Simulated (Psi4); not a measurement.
**CAM-B3LYP/def2-SVPD (core potential) run of CH3I (methyl iodide)**

What is the vertical electron affinity of CH3I (methyl iodide) at CAM-B3LYP/def2-SVPD (core potential)? 

The results are computed with Psi4 1.11.

1 further run of the same task is left out (it didn't finish).

**Measured values to compare with.**

From NIST CCCBDB, for the gas: dipole moment 1.62 D.

How close the calculation comes is told below.

### Step 1. The system as given

CH3I has 5 atoms, charge 0, and is taken as a singlet. As SMILES, `CI`. The shape is that of a PBE0-D4/def2-TZVP optimisation.

Bond lengths: C1–I2 2.129 Å, C1–H3 1.086 Å, C1–H4 1.086 Å, C1–H5 1.086 Å. Angles: I2–C1–H3 107.7°, I2–C1–H4 107.7°, I2–C1–H5 107.7°, H3–C1–H4 111.2°, H3–C1–H5 111.2°, H4–C1–H5 111.2°.

### Step 2. Energy and forces at CAM-B3LYP/def2-SVPD (core potential)

ch3i.xyz reads:

```xyz
5
CH3I
C     -0.044100    -0.162730     0.153180
I      0.368060     1.358130    -1.278460
H      0.760650    -0.889590     0.103440
H     -0.088230     0.307420     1.130650
H     -0.996380    -0.613220    -0.108810
```

job.py reads:

```python
import psi4

psi4.set_memory(2200000000)
psi4.set_num_threads(1)
psi4.core.set_output_file('run.log', False)

with open('ch3i.xyz') as f:
    atoms = ''.join(f.readlines()[2:])
molecule = psi4.geometry('0 1\n' + atoms + 'symmetry c1')

options = {'reference': 'rks', 'puream': True, 'e_convergence': 1e-09, 'd_convergence': 1e-08, 'scf_type': 'pk', 'dft_radial_points': 99, 'dft_spherical_points': 590}
psi4.set_options(options)

e, wfn = psi4.gradient("cam-b3lyp/def2-SVPD", return_wfn=True)
psi4.oeprop(wfn, "LOWDIN_CHARGES", "MULLIKEN_CHARGES", "WIBERG_LOWDIN_INDICES", title="CAM-B3LYP")
print('gradient / Eh bohr^-1')
print(e.np.round(6))
print(f'energy = {wfn.energy():.10f} Eh')
for k, v in sorted(psi4.core.scalar_variables().items()):
    print(f'{k:45s} {v:18.10f}')
```

The run is started by

```
$ python job.py
```

run.log (excerpt; [...] marks lines left out):

```text
[...]
    !!!  WARNING: ECP capability is in beta. Please check occupations closely.  !!!
[...]
  Running in c1 symmetry.
[...]
  Nuclear repulsion =   61.822912910671484
[...]
  Multiplicity = 1
[...]
  Nalpha       = 17
  Nbeta        = 17
[...]
    Number of basis functions: 79
[...]
   @RKS iter   1:  -337.17522481169249   -2.16203e+00   1.01105e-02 ADIIS/DIIS
[...]
   @RKS iter  11:  -337.55537703532775   -3.75167e-12   3.04646e-09 DIIS
[...]
    Orbital Energies [Eh]
    ---------------------
    Doubly Occupied:
       1A    -10.308410     2A     -6.913400     3A     -4.942647
       4A     -4.927269     5A     -4.927269     6A     -1.989221
       7A     -1.984189     8A     -1.984189     9A     -1.971265
      10A     -1.971265    11A     -0.838132    12A     -0.719564
      13A     -0.511345    14A     -0.511342    15A     -0.419593
      16A     -0.315160    17A     -0.315160
[...]
  @RKS Final Energy:  -337.55537703532775
   => Energetics <=
    Nuclear Repulsion Energy =             61.8229129106714836
    One-Electron Energy =                -693.7351340376542339
    Two-Electron Energy =                 315.1850882543557191
    DFT Exchange-Correlation Energy =     -20.8282441627006918
    Empirical Dispersion Energy =           0.0000000000000000
    VV10 Nonlocal Energy =                  0.0000000000000000
    Total Energy =                       -337.5553770353277514
[...]
 Multipole Moments:
 ------------------------------------------------------------------------------------
     Multipole            Electronic (a.u.)      Nuclear  (a.u.)        Total (a.u.)
 ------------------------------------------------------------------------------------
 L = 1.  Multiply by 2.5417464519 to convert [e a0] to [Debye]
 Dipole X            :          4.3536958           -4.4814188           -0.1277230
 Dipole Y            :         16.0650023          -16.5362928           -0.4712905
 Dipole Z            :        -15.1225978           15.5662439            0.4436462
 Magnitude           :                                                    0.6597346
[...]
  -Total Gradient:
     Atom            X                  Y                   Z
    ------   -----------------  -----------------  -----------------
       1       -0.000374012059    -0.001380566400     0.001291324305
       2       -0.001214055304    -0.004479099998     0.004216694174
       3       -0.003125436588     0.004019477078    -0.000695026882
       4        0.000445778878    -0.001015045047    -0.005013547336
       5        0.004268366576     0.002857591350     0.000198401865
[...]
  Mulliken Charges: (a.u.)
   Center  Symbol    Alpha    Beta     Spin     Total
       1     C     2.98869  2.98869  0.00000  0.02262
       2     I    12.47311 12.47311  0.00000  0.05377
       3     H     0.51272  0.51272  0.00000 -0.02545
       4     H     0.51273  0.51273  0.00000 -0.02546
       5     H     0.51274  0.51274  0.00000 -0.02548
   Total alpha = 17.00000, Total beta = 17.00000, Total charge =  0.00000
  Lowdin Charges: (a.u.)
   Center  Symbol    Alpha    Beta     Spin     Total
       1     C     3.13039  3.13039  0.00000 -0.26077
[...]
```

Standard output:

```text
gradient / Eh bohr^-1
[[-0.000374 -0.001381  0.001291]
 [-0.001214 -0.004479  0.004217]
 [-0.003125  0.004019 -0.000695]
 [ 0.000446 -0.001015 -0.005014]
 [ 0.004268  0.002858  0.000198]]
energy = -337.5553770353 Eh
CURRENT ENERGY                                   -337.5553770353
CURRENT REFERENCE ENERGY                         -337.5553770353
DD SOLVATION ENERGY                                 0.0000000000
DFT FUNCTIONAL TOTAL ENERGY                      -337.5553770353
DFT TOTAL ENERGY                                 -337.5553770353
DFT VV10 ENERGY                                     0.0000000000
DFT XC ENERGY                                     -20.8282441627
GRID ELECTRONS ALPHA                               17.0000000313
GRID ELECTRONS BETA                                17.0000000313
GRID ELECTRONS TOTAL                               34.0000000626
NUCLEAR REPULSION ENERGY                           61.8229129107
ONE-ELECTRON ENERGY                              -693.7351340377
PCM POLARIZATION ENERGY                             0.0000000000
PE ENERGY                                           0.0000000000
SCF ITERATION ENERGY                             -337.5553770353
SCF ITERATIONS                                     11.0000000000
SCF TOTAL ENERGY                                 -337.5553770353
TWO-ELECTRON ENERGY                               315.1850882544
XC GRID RADIAL POINTS                              99.0000000000
XC GRID SPHERICAL POINTS                          590.0000000000
XC GRID TOTAL POINTS                           280500.0000000000
```

It took 29 s on 1 thread of AMD EPYC 7R43 (Zen 3), shared host; peak memory 0.93 GiB.

### Step 3. The doublet anion: the energy at UCAM-B3LYP/def2-SVPD (core potential)

input.json reads:

```json
{
  "schema_name": "qcschema_input",
  "schema_version": 1,
  "molecule": {
    "schema_name": "qcschema_molecule",
    "schema_version": 2,
    "symbols": ["C", "I", "H", "H", "H"],
    "geometry": [-0.08333692, -0.30751513, 0.28946825, 0.6955326, 2.56649374, -2.41593926, 1.43742018, -1.68108146, 0.19547327, -0.16673054, 0.58093961, 2.13661884, -1.88288532, -1.15881785, -0.2056211],
    "molecular_charge": -1,
    "molecular_multiplicity": 2,
    "fix_symmetry": "c1",
    "fix_com": true,
    "fix_orientation": true
  },
  "driver": "energy",
  "model": {
    "method": "cam-b3lyp",
    "basis": "def2-SVPD"
  },
  "keywords": {
    "reference": "uks",
    "puream": true,
    "e_convergence": 1e-09,
    "d_convergence": 1e-08,
    "scf_type": "pk",
    "dft_radial_points": 99,
    "dft_spherical_points": 590,
    "maxiter": 100
  }
}
```

The run is started by

```
$ psi4 --qcschema input.json -n 1 --memory 2200MB
```

stdout (excerpt; [...] marks lines left out):

```text
[...]
    !!!  WARNING: ECP capability is in beta. Please check occupations closely.  !!!
[...]
  Running in c1 symmetry.
[...]
  Nuclear repulsion =   61.822912964280881
[...]
  Multiplicity = 2
[...]
  Nalpha       = 18
  Nbeta        = 17
[...]
    Number of basis functions: 79
[...]
   @UKS iter   1:  -336.84952932677311   -1.85614e+00   1.28554e-02 DIIS/ADIIS
[...]
   @UKS iter  16:  -337.52931299579438   -3.24007e-12   1.35765e-09 DIIS
[...]
   @S^2 Observed:                7.531952745E-01
[...]
    Orbital Energies [Eh]
    ---------------------
    Alpha Occupied:
       1A    -10.093488     2A     -6.716126     3A     -4.742928
       4A     -4.731222     5A     -4.731222     6A     -1.790030
       7A     -1.785913     8A     -1.785913     9A     -1.776207
      10A     -1.776207    11A     -0.646130    12A     -0.530831
      13A     -0.321800    14A     -0.321798    15A     -0.236272
      16A     -0.129943    17A     -0.129943    18A      0.050488
    Alpha Virtual:
      19A      0.184298    20A      0.188582    21A      0.188583
      22A      0.203048    23A      0.255333    24A      0.283564
      25A      0.283570    26A      0.301248    27A      0.301264
[...]
  @UKS Final Energy:  -337.52931299579438
   => Energetics <=
    Nuclear Repulsion Energy =             61.8229129642808815
    One-Electron Energy =                -700.3485698500712715
    Two-Electron Energy =                 321.9273317234909086
    DFT Exchange-Correlation Energy =     -20.9309878334949353
    Empirical Dispersion Energy =           0.0000000000000000
    VV10 Nonlocal Energy =                  0.0000000000000000
    Total Energy =                       -337.5293129957943847
[...]
 Multipole Moments:
 ------------------------------------------------------------------------------------
     Multipole            Electronic (a.u.)      Nuclear  (a.u.)        Total (a.u.)
 ------------------------------------------------------------------------------------
 L = 1.  Multiply by 2.5417464519 to convert [e a0] to [Debye]
 Dipole X            :        -16.9886830           16.2760978           -0.7125852
 Dipole Y            :        -62.6877307           60.0582930           -2.6294377
 Dipole Z            :         59.0103829          -56.5352010            2.4751819
 Magnitude           :                                                    3.6807942
[...]
```

The result, in JSON:

```text
{
 "driver": "energy",
 "model": {
  "method": "cam-b3lyp",
  "basis": "def2-SVPD"
 },
 "success": true,
 "return_result": -337.5293129957944,
 "properties": {
  "calcinfo_nbasis": 79,
  "calcinfo_nmo": 79,
  "calcinfo_nalpha": 18,
  "calcinfo_nbeta": 17,
  "calcinfo_natom": 5,
  "nuclear_repulsion_energy": 61.82291296428088,
  "return_energy": -337.5293129957944,
  "scf_one_electron_energy": -700.3485698500713,
  "scf_two_electron_energy": 321.9273317234909,
  "scf_xc_energy": -20.930987833494935,
  "scf_dipole_moment": [-0.7125852140996294, -2.629437681316631, 2.475181915793357],
  "scf_total_energy": -337.5293129957944,
  "scf_iterations": 16
 }
}
```

It took 43 s on 1 thread of AMD EPYC 7R43 (Zen 3), shared host; peak memory 0.92 GiB.

### Step 4. Outcome

At CAM-B3LYP/def2-SVPD (core potential):

| quantity | value |
| --- | --- |
| singlet CH3I: total energy | -337.55538 Eh |
| singlet CH3I: dipole moment | 1.68 D |
| singlet CH3I: HOMO energy | -8.58 eV |
| singlet CH3I: LUMO energy | 0.01 eV |
| singlet CH3I: HOMO–LUMO gap | 8.59 eV |
| singlet CH3I: largest force on an atom | 0.322 eV/Å |
| doublet anion: total energy | -337.52931 Eh |
| doublet anion: HOMO energy (highest over α and β) | 1.37 eV |
| doublet anion: LUMO energy (lowest over α and β) | 4.16 eV |
| doublet anion: ⟨S²⟩ | 0.753 |
| vertical electron affinity (to the doublet anion) | -0.709 eV |

What this shows: The anion lies 0.71 eV (16.4 kcal/mol) above the neutral: the electron isn't bound at this level, and such a value depends on the basis. The largest force (singlet CH3I) is 0.32 eV/Å: the shape isn't a stationary point for this species at this level. At CAM-B3LYP/def2-SVPD: The measured dipole moment is 1.62 D (NIST CCCBDB); the computed value is 0.06 D (4 %) too high. The HOMO (doublet anion) lies at positive energy, 1.37 eV; only total energies tell whether the electron is bound.
